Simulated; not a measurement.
**CuCClO: densities and their differences**

Aim: see in CuCClO how the density differs from that of free atoms, which states sit where, how the functional moves the density, how compression changes the bonding charge and how charge passes between sublattices. The geometry is as listed and is not relaxed.

Method: DFT PBE, scalar-relativistic, plane waves, PAW.

**1. The starting structure**

The structure is orthorhombic, space group Pmn2_1 (No. 31). The conventional cell has a = 3.662 Å, b = 8.383 Å, c = 5.048 Å, α = 90.00°, β = 90.00°, γ = 90.00°. Cu (site symmetry m) has 1 C at 1.80 Å and 3 Cl at 2.37 Å in its first shell of neighbours. C (site symmetry m) has 1 O at 1.15 Å and 1 Cu at 1.80 Å in its first shell of neighbours. Around Cl (site symmetry m) lie 3 Cu at 2.37 Å. O (site symmetry m) is surrounded by 1 C at 1.15 Å.

Structure file:

```cif
data_structure
_symmetry_space_group_name_H-M 'Pmn2_1'
_symmetry_Int_Tables_number 31
_cell_length_a 3.6623
_cell_length_b 8.3834
_cell_length_c 5.0477
_cell_angle_alpha 90.000
_cell_angle_beta 90.000
_cell_angle_gamma 90.000
_cell_volume 154.98
loop_
_atom_site_label
_atom_site_type_symbol
_atom_site_symmetry_multiplicity
_atom_site_Wyckoff_symbol
_atom_site_fract_x
_atom_site_fract_y
_atom_site_fract_z
_atom_site_occupancy
Cu1 Cu 2 a 0.50000 0.14238 0.50514 1
C1 C 2 a 0.00000 0.67991 0.20682 1
Cl1 Cl 2 a 0.00000 0.11148 0.21085 1
O1 O 2 a 0.00000 0.56517 0.33258 1
```

The structure comes from the Materials Project (structure only).

**2. The base run**

input.yaml reads:

```yaml
crystal:
  lattice:
    - [3.662273, 0.0, 0.0]
    - [0.0, 8.383421, 0.0]
    - [0.0, 0.0, 5.047684]
  atoms:
    - { symbol: Cu, position: [0.5, 0.142377, 0.505145] }
    - { symbol: Cu, position: [0.0, 0.857623, 0.005145] }
    - { symbol: C, position: [0.0, 0.679912, 0.206823] }
    - { symbol: C, position: [0.5, 0.320088, 0.706823] }
    - { symbol: Cl, position: [0.0, 0.111476, 0.210854] }
    - { symbol: Cl, position: [0.5, 0.888524, 0.710854] }
    - { symbol: O, position: [0.0, 0.565166, 0.332577] }
    - { symbol: O, position: [0.5, 0.434834, 0.832577] }
basis:
  ecutwfc: 500
  fft_grid_basis: typed
kpoints:
  mp_grid: { grid: [8, 4, 6] }
hamiltonian:
  xc: pbe
  pseudopotentials: { kind: paw }
scf:
  occupations: { method: gaussian, width: 0.05 }
output:
  forces: true
  stress: true
  eigenvalues: true
  bader: true
  write_density: true
  volumetric_format: npy
  elf: true
```

Run with:

```console
$ dft run input.yaml --threads 2 --pin off --max-ram 4096MiB --backend cpu --events-out ev --progress --plain --runs-dir out
```

Standard output, shortened:

```text
Warning: RAYON_NUM_THREADS=2 ignored (pool sized by the plan → 2); use --threads N
[...]
Pseudopotentials: kind: paw
Pseudopotential: Cu, paw, valence charge 19, recommended cutoff 420 eV (normal), Cu.paw
Pseudopotential: C, paw, valence charge 4, recommended cutoff 420 eV (normal), C.paw
Pseudopotential: Cl, paw, valence charge 7, recommended cutoff 420 eV (normal), Cl.paw
Pseudopotential: O, paw, valence charge 6, recommended cutoff 420 eV (normal), O.paw
Functional definition: PBE
[...]
Crystal: 8 atoms, lattice volume = 154.976 Å³
Basis set: ecut = 500 eV, 3933 PW (Γ), exchange–correlation on 54×128×80 points (8 copies of the dense FFT grid, shifted against one another)
[...]
  atom   6  Cl    -0.00000000     0.01083156     0.00269089
  atom   7  O      0.00000000     0.70605032    -0.47726749
  atom   8  O      0.00000000    -0.70605032    -0.47726749
[...]
--- Stress (GPa, compression-positive) ---
        0.629040       0.000000       0.000000
        0.000000      -0.758093       0.000000
        0.000000       0.000000       0.024831
  P = ⅓ Tr σ = -0.0347 GPa (-0.347 kbar)
--- Band table (eV; the first three rows and the last of 60) ---
[...]
--- Bader charges: 8 sites ---
  site symbol  charge [e]  shift [e]
     0     Cu      0.7071     0.0036
     1     Cu      0.7071     0.0036
     2      C      0.9871     0.0090
     3      C      0.9871     0.0090
     4     Cl     -0.5926     0.0002
     5     Cl     -0.5926     0.0002
     6      O     -1.1016     0.0053
     7      O     -1.1016     0.0053
  estimated error of the sums over rays = 3.0e-4 e
```

It took 2.2 min on 2 threads of Arm Neoverse N1, shared host; peak memory 0.66 GiB.

**3. Density, ELF and deformation density**

Density in a lattice plane of the grid's cell (edges 8.38 and 5.05 Å, at 0.000 of the third edge), which holds Cu and C and Cl and O.

Values in e/Å³, 8 rows by 12 columns:
```
 0.08  0.04  0.03  0.02  0.01  0.01  0.01  0.01  0.04  0.22  2.55  0.95
 0.03  0.02  0.02  0.02  0.02  0.01  0.01  0.00  0.01  0.04  0.10  0.10
 0.03  0.03  0.04  0.02  0.01  0.01  0.02  0.02  0.01  0.02  0.04  0.04
 0.04  0.12  0.10  0.04  0.01  0.02  0.21  0.45  0.10  0.03  0.02  0.02
 0.21  0.90  0.66  0.10  0.01  0.06  1.98  5.93  0.89  0.19  0.05  0.04
 0.65  1.10  1.64  0.27  0.02  0.05  1.11  4.31  2.13  1.03  0.20  0.12
 0.60  1.68  1.62  0.22  0.02  0.01  0.11  0.48  1.33  1.21  3.56  1.32
 0.24  0.39  0.28  0.06  0.01  0.01  0.01  0.06  0.24  0.75 45.35  9.04
```
Columns run along the first of these edges and rows up along the second, over one cell in 12 and 8 even steps from the bottom left corner. Atoms in the plane (fractional): Cu at (0.86, 0.01), C at (0.68, 0.21), Cl at (0.11, 0.21), O at (0.57, 0.33).

ELF in the same plane.

Values, 8 rows by 12 columns:
```
0.10 0.10 0.09 0.01 0.00 0.00 0.00 0.02 0.21 0.20 0.23 0.17
0.04 0.01 0.01 0.01 0.01 0.00 0.00 0.00 0.02 0.08 0.09 0.09
0.01 0.03 0.03 0.02 0.01 0.00 0.02 0.11 0.01 0.01 0.03 0.03
0.06 0.28 0.19 0.04 0.01 0.03 0.77 0.79 0.34 0.03 0.01 0.01
0.61 0.83 0.78 0.34 0.01 0.32 0.91 0.56 0.69 0.52 0.13 0.05
0.83 0.53 0.76 0.73 0.04 0.25 0.85 0.73 0.29 0.87 0.32 0.13
0.70 0.77 0.89 0.78 0.06 0.02 0.38 0.58 0.59 0.70 0.24 0.18
0.17 0.77 0.81 0.42 0.01 0.00 0.01 0.24 0.75 0.21 0.83 0.39
```
Columns run along the first of these edges and rows up along the second, over one cell in 12 and 8 even steps from the bottom left corner. Atoms in the plane (fractional): Cu at (0.86, 0.01), C at (0.68, 0.21), Cl at (0.11, 0.21), O at (0.57, 0.33).

Both are smooth fields of the valence electrons: close to the nuclei they are not physical.

Outside the cores ELF peaks at 0.94 in the shell around C, 0.5 Å from C; 0.93 on the C–Cu line, 0.6 Å from C; 0.91 beside O, off the lines to its neighbours, 0.6 Å from O.

The reference for the deformation density is the superposition of neutral spherical atoms (taken from a run stopped after its first cycle, not shown).

Deformation density: the crystal less neutral atoms. These are valence pseudo-densities (PAW): inside the atomic spheres they are not the true ones.

Deformation density in a lattice plane of the grid's cell (edges 8.38 and 5.05 Å, at 0.000 of the third edge), which holds Cu and C and Cl and O.

Ten even steps from '0' (-0.54 e/Å³) to '9' (0.89 e/Å³):
```
333333333333333333333233
333333333333333333333333
333333333333333333333333
333333333333333333333333
333333333333333333333333
333333333333333333333333
333333333333453333333333
333333333333454642333333
433333333333336953443333
443344333333334337643333
443444333333333235532333
333333333333333334320023
```
Columns run along the first of these edges and rows up along the second, over one cell in 24 and 12 even steps from the bottom left corner. Atoms in the plane (fractional): Cu at (0.86, 0.01), C at (0.68, 0.21), Cl at (0.11, 0.21), O at (0.57, 0.33).

C–O (1.15 Å): Δρ is +0.96 e/Å³ at the midpoint, where it peaks: charge gathers in the bond, as in covalent bonding.
C–Cu (1.80 Å): Δρ is +0.14 e/Å³ at the midpoint.
Cl–Cu (2.37 Å): Δρ is +0.06 e/Å³ at the midpoint.
The rearranged charge, half the integral of |Δρ|, is about 0.20 e an atom.
Bader charges: Cu +0.71, C +0.99, Cl −0.59 and O −1.10 e.

Metal or insulator at this level?

It is gapped, with a Kohn–Sham gap of 2.4 eV on the k-point mesh.

**4. Densities by energy window**

The windows are set from the levels of the base run, in eV from its Fermi level.

input.yaml, as its differences from that of step 2:

```diff
@@ -24,9 +24,27 @@
   occupations: { method: gaussian, width: 0.05 }
+  n_extra_bands: 8
 output:
   forces: true
-  stress: true
+  stress: false
   eigenvalues: true
-  bader: true
-  write_density: true
+  bader: false
+  write_density: false
   volumetric_format: npy
-  elf: true
+  band_densities:
+    - { e_range: [-1.8, -1.19] }
+    - { e_range: [1.19, 1.8] }
+    - { e_range: [1.17, 2.58] }
+    - { e_range: [-3.01, -1.17] }
+    - { e_range: [-5.77, -3.95] }
+    - { e_range: [-7.83, -6.99] }
+  dos:
+    e_range: [-30, 8]
+    de: 0.02
+    method: { smearing: { sigma: 0.03, scheme: gaussian } }
+    projected: { site_lists: { C: [C], Cl: [Cl], Cu: [Cu], O: [O] } }
+checkpoint:
+  read: start.run
+  write: ck
+  compress: false
+  write_wavefunctions: false
+  write_every: 100000
```

Run with:

```console
$ dft run input.yaml --threads 2 --pin off --max-ram 4096MiB --backend cpu --events-out ev --progress --plain --runs-dir out
```

Standard output, shortened:

```text
Warning: RAYON_NUM_THREADS=2 ignored (pool sized by the plan → 2); use --threads N
scf.n_extra_bands = 8 over 36 filled bands (N_el = 72.0): the run solves 44 bands
[...]
[... 4 set-up lines as earlier in the session ...]
[...]
  e_range: [-1.8, -1.19]                        4.708333             1.5e-6           0
  e_range: [1.19, 1.8]                          3.072917             1.5e-4           0
  e_range: [1.17, 2.58]                         8.000000             3.4e-6           0
  e_range: [-3.01, -1.17]                      20.000000             1.7e-6           0
  e_range: [-5.77, -3.95]                      12.000000             5.0e-7           0
  e_range: [-7.83, -6.99]                      12.000000             2.3e-6           0
```

Run time: 85 s. Hardware: 2 threads of Arm Neoverse N1, shared host; peak memory 0.76 GiB.

```csv
window (eV from the valence-band maximum),what it holds,states a cell (as electrons),main Löwdin character
−6.6 to −5.8 eV,a separate group of bands,12.00,O 2p (55 %) and C 2p (30 %)
−4.6 to −2.8 eV,a separate group of bands,12.00,Cl 3p (70 %) and Cu 3d (25 %)
−1.8 to 0.0 eV,the whole upper valence band,20.00,Cu 3d (80 %) and Cl 3p (15 %)
−0.6 to 0.0 eV,the top of the valence band,4.71,Cu 3d (65 %) and Cl 3p (25 %)
+2.4 to +3.8 eV,a separate group of bands,8.00,C 2p (65 %) and O 2p (25 %)
+2.4 to +3.0 eV,the bottom of the conduction band,3.07,C 2p (65 %) and O 2p (25 %)
```

Density of the top of the valence band, scaled to one electron a cell, in a lattice plane of the grid's cell (edges 8.38 and 5.05 Å, at 0.000 of the third edge), which holds Cu and C and Cl and O.

Ten even steps from '0' (0.00 1/Å³) to '9' (1.05 1/Å³):
```
000000000000000000001100
000000000000000000000000
000000000000000000000000
000000000000000000000000
000000000000000000000000
000000000000000000000000
000000000000000000000000
000000000000000000000000
000000000000000000000000
000000000000000000000000
000000000000000000002200
000000000000000000018910
```
Columns run along the first of these edges and rows up along the second, over one cell in 24 and 12 even steps from the bottom left corner. Atoms in the plane (fractional): Cu at (0.86, 0.01), C at (0.68, 0.21), Cl at (0.11, 0.21), O at (0.57, 0.33).

Projected on a minimal set of atomic orbitals (Löwdin), they are Cu 3d (65 %) and Cl 3p (25 %). In space (atomic cells sized by Bader volumes) the density divides as Cu about 70 %, Cl about 25 %, C little and O little. The states are tightly held on the atoms.

(Continued in part 2 of 3.)
